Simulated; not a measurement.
# GaSiO (doublet): PBE, r2SCAN, PBE0, B3LYP, wB97M-V, B2PLYP, RPA-PBE over vertical spin and charge gaps, cc-pVTZ, part 2 of 3

Gaussian basis; cc-pVTZ, all electrons in the functionals, frozen cores in the correlation of double hybrids and RPA. Earlier steps stand in the parts before.

## Step 15: B3LYP, charge 0, quartet

The input, in.yaml:

```yaml
crystal:
  periodic: [false, false, false]
  atoms:
    - {symbol: O, position_ang: [0.000000, 0.000000, -1.909138]}
    - {symbol: Ga, position_ang: [0.000000, 0.000000, -0.253219]}
    - {symbol: Si, position_ang: [0.000000, 0.000000, 2.162356]}
basis:
  gaussian: {orbitals: cc-pVTZ}
magnetization: {spin_polarized: true, initial_magnetization: 3}
hamiltonian: {xc: {name: B3LYP}}
```

Started as:

```
$ dft run in.yaml --threads 2 --pin off --events-out ev --progress --plain --max-ram 16896MiB --backend cuda --devices 0, --max-vram 18GiB
```

Output, shortened:

```text
Functional definition: B3LYP
  name "B3LYP"
  cite "Stephens, Devlin, Chabalowski & Frisch, J. Phys. Chem. 98, 11623 (1994) doi:10.1021/j100096a001"
  cite "Becke, Phys. Rev. A 38, 3098 (1988) doi:10.1103/PhysRevA.38.3098"
  cite "Lee, Yang & Parr, Phys. Rev. B 37, 785 (1988) doi:10.1103/PhysRevB.37.785"
  cite "Vosko, Wilk & Nusair, Can. J. Phys. 58, 1200 (1980) doi:10.1139/p80-159"
[...]
843 factors; their error is unknown
[...]
mean field -62302.57675417 eV, -2289.5774655124 hartree, gradient 2.7e-6 eV, S^2 3.766201; 2 other end points of the search recorded, 0 dependent functions left out
reference -62302.57696202 eV, -2289.5774731508 hartree; 28, 25 occupied and 79, 82 virtual orbitals, 843 factors
Total energy: -62302.57696202 eV, -2289.5774731508 hartree
```

Run time: 3.4 s. Hardware: 1 × H100 (card shared with other runs) with 2 threads of AMD EPYC 7R13, shared host; peak host memory 0.81 GiB.

From the report: ⟨S²⟩ of the determinant 3.766 (pure quartet: 3.75).

From charge 0, doublet: +97.7 kJ/mol.

## Step 16: B3LYP, charge 1, singlet

in.yaml, as its differences from that of step 15:

```diff
@@ -8,3 +8,4 @@
   gaussian: {orbitals: cc-pVTZ}
-magnetization: {spin_polarized: true, initial_magnetization: 3}
+total_charge: 1
+magnetization: {spin_polarized: true, initial_magnetization: 0}
 hamiltonian: {xc: {name: B3LYP}}
```

Started as:

```
$ dft run in.yaml --threads 1 --pin off --events-out ev --progress --plain --max-ram 2816MiB --backend cpu
```

Output, shortened:

```text
Functional definition: B3LYP
  name "B3LYP"
  cite "Stephens, Devlin, Chabalowski & Frisch, J. Phys. Chem. 98, 11623 (1994) doi:10.1021/j100096a001"
  cite "Becke, Phys. Rev. A 38, 3098 (1988) doi:10.1103/PhysRevA.38.3098"
  cite "Lee, Yang & Parr, Phys. Rev. B 37, 785 (1988) doi:10.1103/PhysRevB.37.785"
  cite "Vosko, Wilk & Nusair, Can. J. Phys. 58, 1200 (1980) doi:10.1139/p80-159"
[...]
843 factors; their error is unknown
[...]
mean field -62294.97485700 eV, -2289.2981009441 hartree, gradient 1.2e-5 eV, S^2 0.515979; 11 other end points of the search recorded, 0 dependent functions left out
reference -62294.97506971 eV, -2289.2981087612 hartree; 26, 26 occupied and 81, 81 virtual orbitals, 843 factors
Total energy: -62294.97506971 eV, -2289.2981087612 hartree
```

It took 25 s on 1 thread of AMD EPYC 7R13, shared host; peak memory 0.38 GiB.

From the report: ⟨S²⟩ of the determinant 0.516 (pure singlet: 0.00). The determinant is far from a pure spin state, so its energy mixes those of several spin states (harmless only where they are near-degenerate, as at dissociation).

From charge 0, doublet: +831.2 kJ/mol.

## Step 17: B3LYP, charge 1, triplet

in.yaml, as its differences from that of step 16:

```diff
@@ -9,3 +9,3 @@
 total_charge: 1
-magnetization: {spin_polarized: true, initial_magnetization: 0}
+magnetization: {spin_polarized: true, initial_magnetization: 2}
 hamiltonian: {xc: {name: B3LYP}}
```

Started as:

```
$ dft run in.yaml --threads 2 --pin off --events-out ev --progress --plain --max-ram 16896MiB --backend cuda --devices 0, --max-vram 18GiB
```

Output, shortened:

```text
Functional definition: B3LYP
  name "B3LYP"
  cite "Stephens, Devlin, Chabalowski & Frisch, J. Phys. Chem. 98, 11623 (1994) doi:10.1021/j100096a001"
  cite "Becke, Phys. Rev. A 38, 3098 (1988) doi:10.1103/PhysRevA.38.3098"
  cite "Lee, Yang & Parr, Phys. Rev. B 37, 785 (1988) doi:10.1103/PhysRevB.37.785"
  cite "Vosko, Wilk & Nusair, Can. J. Phys. 58, 1200 (1980) doi:10.1139/p80-159"
[...]
843 factors; their error is unknown
[...]
mean field -62294.48386405 eV, -2289.2800572859 hartree, gradient 2.2e-6 eV, S^2 2.007992; 9 other end points of the search recorded, 0 dependent functions left out
reference -62294.48407470 eV, -2289.2800650275 hartree; 27, 25 occupied and 80, 82 virtual orbitals, 843 factors
Total energy: -62294.48407470 eV, -2289.2800650275 hartree
```

Run time: 2.7 s. Hardware: 1 × H100 (card shared with other runs) with 2 threads of AMD EPYC 7R13, shared host; peak host memory 0.82 GiB.

From the report: ⟨S²⟩ of the determinant 2.008 (pure triplet: 2.00).

From charge 0, doublet: +878.6 kJ/mol.

## Step 18: wB97M-V, charge 0, doublet

in.yaml, as its differences from that of step 17:

```diff
@@ -8,4 +8,4 @@
   gaussian: {orbitals: cc-pVTZ}
-total_charge: 1
-magnetization: {spin_polarized: true, initial_magnetization: 2}
-hamiltonian: {xc: {name: B3LYP}}
+magnetization: {spin_polarized: true, initial_magnetization: 1}
+hamiltonian: {xc: {name: wB97M-V}}
+output: {forces: true, orbitals: {seedname: orbitals}}
```

Launched as before.

Output:

```text
Functional definition: wB97M-V
  name "wB97M-V"
  cite "Mardirossian & Head-Gordon, J. Chem. Phys. 144, 214110 (2016) doi:10.1063/1.4952647"
  cite "Becke, J. Chem. Phys. 107, 8554 (1997) doi:10.1063/1.475007"
  cite "Vydrov & Van Voorhis, J. Chem. Phys. 133, 244103 (2010) doi:10.1063/1.3521275"
  # Of w^i u^j: cxij and so on, Table III.
  parameter omega = 0.3/bohr
  parameter cx = 0.15
  parameter cx01 = 1.007
  parameter cx10 = 0.259
  parameter css00 = 0.443
  parameter css04 = -1.437
  parameter css10 = -4.535
  parameter css20 = -3.390
  parameter css43 = 4.278
  parameter cos00 = 1.000
  parameter cos10 = 1.358
  parameter cos20 = 2.924
  parameter cos21 = -8.812
  parameter cos60 = -1.390
  parameter cos61 = 9.142
  parameter b = 6.0
  parameter c = 0.01
  gx(w, u) = 1 - cx + cx01*u + cx10*w
  gss(w, u) = css00 + css04*u^4 + css10*w + css20*w^2 + css43*w^4*u^3
  gos(w, u) = cos00 + cos10*w + (cos20 + cos21*u)*w^2 + (cos60 + cos61*u)*w^6
  exchange = spin_sum(e_x_unif_sr(omega)*gx(b97_w, b97_u_x)) + cx*exact_x_sr(omega) + exact_x_lr(omega)
  correlation = spin_sum(e_c_pw_mod_same_spin*gss(b97_w, b97_u_same))
      + integral(e_c_pw_mod_opposite_spin*gos(b97_w_opposite, b97_u_opposite)) + vv10(b, c)
831 factors; their error is unknown
159 factors; integrals over basis functions are off by at most 1.1e-4 eV
mean field evaluation 1: about -62285.1959 eV, gradient 5.3e1 eV
mean field evaluation 2: about -62082.4344 eV, gradient 1.5e2 eV
mean field evaluation 4: about -62297.3976 eV, gradient 8.7e0 eV
mean field evaluation 8: about -62297.6429 eV, gradient 1.0e-1 eV
mean field evaluation 16: about -62297.7683 eV, gradient 1.4e-3 eV
mean field evaluation 32: about -62297.7683 eV, gradient 3.0e-5 eV
mean field -62297.76830689 eV, -2289.4007583343 hartree, gradient 3.0e-5 eV, S^2 0.753264; 1 other end points of the search recorded, 0 dependent functions left out
the calculation of the forces begins
reference -62297.76834657 eV, -2289.4007597926 hartree; 27, 26 occupied and 80, 81 virtual orbitals, 831 factors
Total energy: -62297.76834657 eV, -2289.4007597926 hartree
Atom 0 at     0.000000     0.000000    -1.909138 Å, force    -0.000000     0.000000     0.309264 eV/Å
Atom 1 at     0.000000     0.000000    -0.253219 Å, force     0.000000    -0.000000    -0.334185 eV/Å
Atom 2 at     0.000000     0.000000     2.162356 Å, force    -0.000000     0.000000     0.024922 eV/Å
Dipole moment:    -0.000000    -0.000000     1.266809 e Å
```

Run time: 12 s. Hardware: 1 × H100 (card shared with other runs) with 2 threads of AMD EPYC 7R13, shared host; peak host memory 0.9 GiB.

From the report: ⟨S²⟩ of the determinant 0.753 (pure doublet: 0.75).

## Step 19: wB97M-V, charge 0, quartet

in.yaml, as its differences from that of step 18:

```diff
@@ -8,3 +8,3 @@
   gaussian: {orbitals: cc-pVTZ}
-magnetization: {spin_polarized: true, initial_magnetization: 1}
+magnetization: {spin_polarized: true, initial_magnetization: 3}
 hamiltonian: {xc: {name: wB97M-V}}
```

The command is unchanged.

Output:

```text
Functional definition: wB97M-V
  name "wB97M-V"
  cite "Mardirossian & Head-Gordon, J. Chem. Phys. 144, 214110 (2016) doi:10.1063/1.4952647"
  cite "Becke, J. Chem. Phys. 107, 8554 (1997) doi:10.1063/1.475007"
  cite "Vydrov & Van Voorhis, J. Chem. Phys. 133, 244103 (2010) doi:10.1063/1.3521275"
  # Of w^i u^j: cxij and so on, Table III.
  parameter omega = 0.3/bohr
  parameter cx = 0.15
  parameter cx01 = 1.007
  parameter cx10 = 0.259
  parameter css00 = 0.443
  parameter css04 = -1.437
  parameter css10 = -4.535
  parameter css20 = -3.390
  parameter css43 = 4.278
  parameter cos00 = 1.000
  parameter cos10 = 1.358
  parameter cos20 = 2.924
  parameter cos21 = -8.812
  parameter cos60 = -1.390
  parameter cos61 = 9.142
  parameter b = 6.0
  parameter c = 0.01
  gx(w, u) = 1 - cx + cx01*u + cx10*w
  gss(w, u) = css00 + css04*u^4 + css10*w + css20*w^2 + css43*w^4*u^3
  gos(w, u) = cos00 + cos10*w + (cos20 + cos21*u)*w^2 + (cos60 + cos61*u)*w^6
  exchange = spin_sum(e_x_unif_sr(omega)*gx(b97_w, b97_u_x)) + cx*exact_x_sr(omega) + exact_x_lr(omega)
  correlation = spin_sum(e_c_pw_mod_same_spin*gss(b97_w, b97_u_same))
      + integral(e_c_pw_mod_opposite_spin*gos(b97_w_opposite, b97_u_opposite)) + vv10(b, c)
831 factors; their error is unknown
159 factors; integrals over basis functions are off by at most 1.1e-4 eV
mean field evaluation 1: about -62287.0370 eV, gradient 4.7e1 eV
mean field evaluation 2: about -62146.3479 eV, gradient 1.5e2 eV
mean field evaluation 4: about -62296.3731 eV, gradient 7.2e0 eV
mean field evaluation 8: about -62296.5836 eV, gradient 9.9e-2 eV
mean field evaluation 16: about -62296.7098 eV, gradient 1.5e-3 eV
mean field evaluation 32: about -62296.7098 eV, gradient 2.7e-5 eV
mean field -62296.70978048 eV, -2289.3618582063 hartree, gradient 2.7e-5 eV, S^2 3.777783; 1 other end points of the search recorded, 0 dependent functions left out
the calculation of the forces begins
reference -62296.70981953 eV, -2289.3618596411 hartree; 28, 25 occupied and 79, 82 virtual orbitals, 831 factors
Total energy: -62296.70981953 eV, -2289.3618596411 hartree
Atom 0 at     0.000000     0.000000    -1.909138 Å, force    -0.000000     0.000000    -0.624015 eV/Å
Atom 1 at     0.000000     0.000000    -0.253219 Å, force     0.000000    -0.000000     1.047098 eV/Å
Atom 2 at     0.000000     0.000000     2.162356 Å, force    -0.000000     0.000000    -0.423083 eV/Å
Dipole moment:    -0.000000    -0.000000     0.868753 e Å
```

It took 5.5 s on 1 × H100 (card shared with other runs) with 2 threads of AMD EPYC 7R13, shared host; peak host memory 0.92 GiB.

From the report: ⟨S²⟩ of the determinant 3.778 (pure quartet: 3.75).

From charge 0, doublet: +102.1 kJ/mol.

## Step 20: wB97M-V, charge 1, singlet

in.yaml, as its differences from that of step 19:

```diff
@@ -8,4 +8,5 @@
   gaussian: {orbitals: cc-pVTZ}
-magnetization: {spin_polarized: true, initial_magnetization: 3}
+total_charge: 1
+magnetization: {spin_polarized: true, initial_magnetization: 0}
 hamiltonian: {xc: {name: wB97M-V}}
-output: {forces: true, orbitals: {seedname: orbitals}}
+output: {orbitals: {seedname: orbitals}}
```

Started as:

```
$ dft run in.yaml --threads 1 --pin off --events-out ev --progress --plain --max-ram 2816MiB --backend cpu
```

Output, shortened:

```text
Functional definition: wB97M-V
  name "wB97M-V"
  cite "Mardirossian & Head-Gordon, J. Chem. Phys. 144, 214110 (2016) doi:10.1063/1.4952647"
  cite "Becke, J. Chem. Phys. 107, 8554 (1997) doi:10.1063/1.475007"
  cite "Vydrov & Van Voorhis, J. Chem. Phys. 133, 244103 (2010) doi:10.1063/1.3521275"
  # Of w^i u^j: cxij and so on, Table III.
[...]
  gx(w, u) = 1 - cx + cx01*u + cx10*w
[...]
      + integral(e_c_pw_mod_opposite_spin*gos(b97_w_opposite, b97_u_opposite)) + vv10(b, c)
831 factors; their error is unknown
159 factors; integrals over basis functions are off by at most 1.1e-4 eV
[...]
mean field -62289.06014909 eV, -2289.0807394375 hartree, gradient 6.2e-6 eV, S^2 0.000000; 3 other end points of the search recorded, 0 dependent functions left out
reference -62289.06019245 eV, -2289.0807410310 hartree; 26, 26 occupied and 81, 81 virtual orbitals, 831 factors
Total energy: -62289.06019245 eV, -2289.0807410310 hartree
```

Wall time 38 s (1 thread of AMD EPYC 7R13, shared host); peak memory 0.58 GiB.

From the report: ⟨S²⟩ of the determinant 0.000 (pure singlet: 0.00).

From charge 0, doublet: +840.2 kJ/mol.

## Step 21: wB97M-V, charge 1, triplet

in.yaml, as its differences from that of step 20:

```diff
@@ -9,3 +9,3 @@
 total_charge: 1
-magnetization: {spin_polarized: true, initial_magnetization: 0}
+magnetization: {spin_polarized: true, initial_magnetization: 2}
 hamiltonian: {xc: {name: wB97M-V}}
```

Started as:

```
$ dft run in.yaml --threads 2 --pin off --events-out ev --progress --plain --max-ram 16896MiB --backend cuda --devices 0, --max-vram 18GiB
```

Output, shortened:

```text
Functional definition: wB97M-V
  name "wB97M-V"
  cite "Mardirossian & Head-Gordon, J. Chem. Phys. 144, 214110 (2016) doi:10.1063/1.4952647"
  cite "Becke, J. Chem. Phys. 107, 8554 (1997) doi:10.1063/1.475007"
  cite "Vydrov & Van Voorhis, J. Chem. Phys. 133, 244103 (2010) doi:10.1063/1.3521275"
  # Of w^i u^j: cxij and so on, Table III.
[...]
  gx(w, u) = 1 - cx + cx01*u + cx10*w
[...]
      + integral(e_c_pw_mod_opposite_spin*gos(b97_w_opposite, b97_u_opposite)) + vv10(b, c)
831 factors; their error is unknown
159 factors; integrals over basis functions are off by at most 1.1e-4 eV
[...]
mean field -62288.90711278 eV, -2289.0751154570 hartree, gradient 8.4e-7 eV, S^2 2.005156; 4 other end points of the search recorded, 0 dependent functions left out
reference -62288.90715540 eV, -2289.0751170231 hartree; 27, 25 occupied and 80, 82 virtual orbitals, 831 factors
Total energy: -62288.90715540 eV, -2289.0751170231 hartree
```

Wall time 5.5 s (1 × H100 (card shared with other runs) with 2 threads of AMD EPYC 7R13, shared host); peak host memory 0.92 GiB.

From the report: ⟨S²⟩ of the determinant 2.005 (pure triplet: 2.00).

From charge 0, doublet: +855.0 kJ/mol.

## Step 22: B2PLYP, charge 0, doublet

The input, in.yaml:

```yaml
crystal:
  periodic: [false, false, false]
  atoms:
    - {symbol: O, position_ang: [0.000000, 0.000000, -1.909138]}
    - {symbol: Ga, position_ang: [0.000000, 0.000000, -0.253219]}
    - {symbol: Si, position_ang: [0.000000, 0.000000, 2.162356]}
basis:
  gaussian: {orbitals: cc-pVTZ}
magnetization: {spin_polarized: true, initial_magnetization: 1}
hamiltonian: {xc: {name: B2PLYP}}
correlation: {electrons: outside_noble_gas}
```

Same command.

Output, shortened:

```text
Functional definition: B2PLYP
  name "B2PLYP"
  cite "Grimme, J. Chem. Phys. 124, 034108 (2006) doi:10.1063/1.2148954"
  cite "Becke, Phys. Rev. A 38, 3098 (1988) doi:10.1103/PhysRevA.38.3098"
  cite "Lee, Yang & Parr, Phys. Rev. B 37, 785 (1988) doi:10.1103/PhysRevB.37.785"
[...]
683 factors; integrals over basis functions are off by at most 1.2e-3 eV
[...]
mean field -62282.33441786 eV, -2288.8335733736 hartree, gradient 4.9e-6 eV, S^2 0.759511; 4 other end points of the search recorded, 0 dependent functions left out
20 core orbitals not correlated: weight in the atoms' cores, before any rotation towards them, 0.568 or more for the frozen orbitals, at most 0.425 for the correlated occupied ones
reference -62282.33454933 eV, -2288.8335782052 hartree; 7, 6 occupied and 80, 81 virtual orbitals, 683 factors
second order -14.15691074 eV of doubles, -0.00000000 eV of singles
Total energy: -62286.15691523 eV, -2288.9740475612 hartree
```

Run time: 4.9 s. Hardware: 1 × H100 (card shared with other runs) with 2 threads of AMD EPYC 7R13, shared host; peak host memory 0.8 GiB.

From the report: ⟨S²⟩ of the determinant 0.760 (pure doublet: 0.75).

## Step 23: B2PLYP, charge 0, quartet

in.yaml, as its differences from that of step 22:

```diff
@@ -8,3 +8,3 @@
   gaussian: {orbitals: cc-pVTZ}
-magnetization: {spin_polarized: true, initial_magnetization: 1}
+magnetization: {spin_polarized: true, initial_magnetization: 3}
 hamiltonian: {xc: {name: B2PLYP}}
```

Same command.

Output, shortened:

```text
Functional definition: B2PLYP
  name "B2PLYP"
  cite "Grimme, J. Chem. Phys. 124, 034108 (2006) doi:10.1063/1.2148954"
  cite "Becke, Phys. Rev. A 38, 3098 (1988) doi:10.1103/PhysRevA.38.3098"
  cite "Lee, Yang & Parr, Phys. Rev. B 37, 785 (1988) doi:10.1103/PhysRevB.37.785"
[...]
683 factors; integrals over basis functions are off by at most 1.2e-3 eV
[...]
mean field -62281.55784501 eV, -2288.8050348478 hartree, gradient 8.6e-6 eV, S^2 3.801649; 6 other end points of the search recorded, 0 dependent functions left out
20 core orbitals not correlated, not the lowest: weight in the atoms' cores, before any rotation towards them, 0.558 or more for the frozen orbitals, at most 0.433 for the correlated occupied ones
reference -62281.55797528 eV, -2288.8050396353 hartree; 8, 5 occupied and 79, 82 virtual orbitals, 683 factors
second order -13.05328955 eV of doubles, -0.00000000 eV of singles
Total energy: -62285.08236346 eV, -2288.9345585119 hartree
```

It took 12 s on 1 × H100 (card shared with other runs) with 2 threads of AMD EPYC 7R13, shared host; peak host memory 0.8 GiB.

From the report: ⟨S²⟩ of the determinant 3.802 (pure quartet: 3.75).

From charge 0, doublet: +103.7 kJ/mol.

## Step 24: B2PLYP, charge 1, singlet

in.yaml, as its differences from that of step 23:

```diff
@@ -8,3 +8,4 @@
   gaussian: {orbitals: cc-pVTZ}
-magnetization: {spin_polarized: true, initial_magnetization: 3}
+total_charge: 1
+magnetization: {spin_polarized: true, initial_magnetization: 0}
 hamiltonian: {xc: {name: B2PLYP}}
```

Started as:

```
$ dft run in.yaml --threads 1 --pin off --events-out ev --progress --plain --max-ram 2816MiB --backend cpu
```

Output, shortened:

```text
Functional definition: B2PLYP
  name "B2PLYP"
  cite "Grimme, J. Chem. Phys. 124, 034108 (2006) doi:10.1063/1.2148954"
  cite "Becke, Phys. Rev. A 38, 3098 (1988) doi:10.1103/PhysRevA.38.3098"
  cite "Lee, Yang & Parr, Phys. Rev. B 37, 785 (1988) doi:10.1103/PhysRevB.37.785"
[...]
683 factors; integrals over basis functions are off by at most 1.2e-3 eV
[...]
mean field -62274.36618400 eV, -2288.5407461806 hartree, gradient 2.0e-6 eV, S^2 0.951870; 12 other end points of the search recorded, 0 dependent functions left out
20 core orbitals not correlated, not the lowest: weight in the atoms' cores, before any rotation towards them, 0.563 or more for the frozen orbitals, at most 0.429 for the correlated occupied ones
reference -62274.36631605 eV, -2288.5407510333 hartree; 6, 6 occupied and 81, 81 virtual orbitals, 683 factors
second order -10.25673486 eV of doubles, -0.00000000 eV of singles
Total energy: -62277.13563446 eV, -2288.6425216079 hartree
```

Run time: 31 s. Hardware: 1 thread of AMD EPYC 7R13, shared host; peak memory 0.37 GiB.

From the report: ⟨S²⟩ of the determinant 0.952 (pure singlet: 0.00). The determinant is far from a pure spin state, so its energy mixes those of several spin states (harmless only where they are near-degenerate, as at dissociation).

From charge 0, doublet: +870.4 kJ/mol.

## Step 25: B2PLYP, charge 1, triplet

in.yaml, as its differences from that of step 24:

```diff
@@ -9,3 +9,3 @@
 total_charge: 1
-magnetization: {spin_polarized: true, initial_magnetization: 0}
+magnetization: {spin_polarized: true, initial_magnetization: 2}
 hamiltonian: {xc: {name: B2PLYP}}
```

Started as:

```
$ dft run in.yaml --threads 2 --pin off --events-out ev --progress --plain --max-ram 16896MiB --backend cuda --devices 0, --max-vram 18GiB
```

Output, shortened:

```text
Functional definition: B2PLYP
  name "B2PLYP"
  cite "Grimme, J. Chem. Phys. 124, 034108 (2006) doi:10.1063/1.2148954"
  cite "Becke, Phys. Rev. A 38, 3098 (1988) doi:10.1103/PhysRevA.38.3098"
  cite "Lee, Yang & Parr, Phys. Rev. B 37, 785 (1988) doi:10.1103/PhysRevB.37.785"
[...]
683 factors; integrals over basis functions are off by at most 1.2e-3 eV
[...]
mean field -62274.24992356 eV, -2288.5364736881 hartree, gradient 2.1e-6 eV, S^2 2.013193; 9 other end points of the search recorded, 0 dependent functions left out
20 core orbitals not correlated, not the lowest: weight in the atoms' cores, before any rotation towards them, 0.558 or more for the frozen orbitals, at most 0.435 for the correlated occupied ones
reference -62274.25005486 eV, -2288.5364785132 hartree; 7, 5 occupied and 80, 82 virtual orbitals, 683 factors
second order -9.91207464 eV of doubles, -0.00000000 eV of singles
Total energy: -62276.92631501 eV, -2288.6348292598 hartree
```

Run time: 2.8 s. Hardware: 1 × H100 (card shared with other runs) with 2 threads of AMD EPYC 7R13, shared host; peak host memory 0.81 GiB.

From the report: ⟨S²⟩ of the determinant 2.013 (pure triplet: 2.00).

From charge 0, doublet: +890.6 kJ/mol.

## Step 26: RPA-PBE, charge 0, doublet

The input, in.yaml:

```yaml
crystal:
  periodic: [false, false, false]
  atoms:
    - {symbol: O, position_ang: [0.000000, 0.000000, -1.909138]}
    - {symbol: Ga, position_ang: [0.000000, 0.000000, -0.253219]}
    - {symbol: Si, position_ang: [0.000000, 0.000000, 2.162356]}
basis:
  gaussian: {orbitals: cc-pVTZ}
magnetization: {spin_polarized: true, initial_magnetization: 1}
hamiltonian: {xc: {name: PBE}}
correlation: {method: rpa, electrons: outside_noble_gas}
```

Same command.

Output, shortened:

```text
Functional definition: PBE
  name "PBE"
  cite "Perdew, Burke & Ernzerhof, Phys. Rev. Lett. 77, 3865 (1996) doi:10.1103/PhysRevLett.77.3865"
  parent pbe
[...]
683 factors; integrals over basis functions are off by at most 1.2e-3 eV
[...]
mean field -62288.04667020 eV, -2289.0434947755 hartree, gradient 2.0e-6 eV, S^2 0.762991; 7 other end points of the search recorded, 0 dependent functions left out
20 core orbitals not correlated, not the lowest: weight in the atoms' cores, before any rotation towards them, 0.636 or more for the frozen orbitals, at most 0.352 for the correlated occupied ones
reference -62230.91387340 eV, -2286.9439032191 hartree; 7, 6 occupied and 80, 81 virtual orbitals, 683 factors
Total energy: -62248.94940333 eV, -2287.6066967190 hartree
```

Run time: 5.5 s. Hardware: 1 × H100 (card shared with other runs) with 2 threads of AMD EPYC 7R13, shared host; peak host memory 0.89 GiB.

From the report: ⟨S²⟩ of the determinant 0.763 (pure doublet: 0.75).

(Part 2 of 3 ends here.)
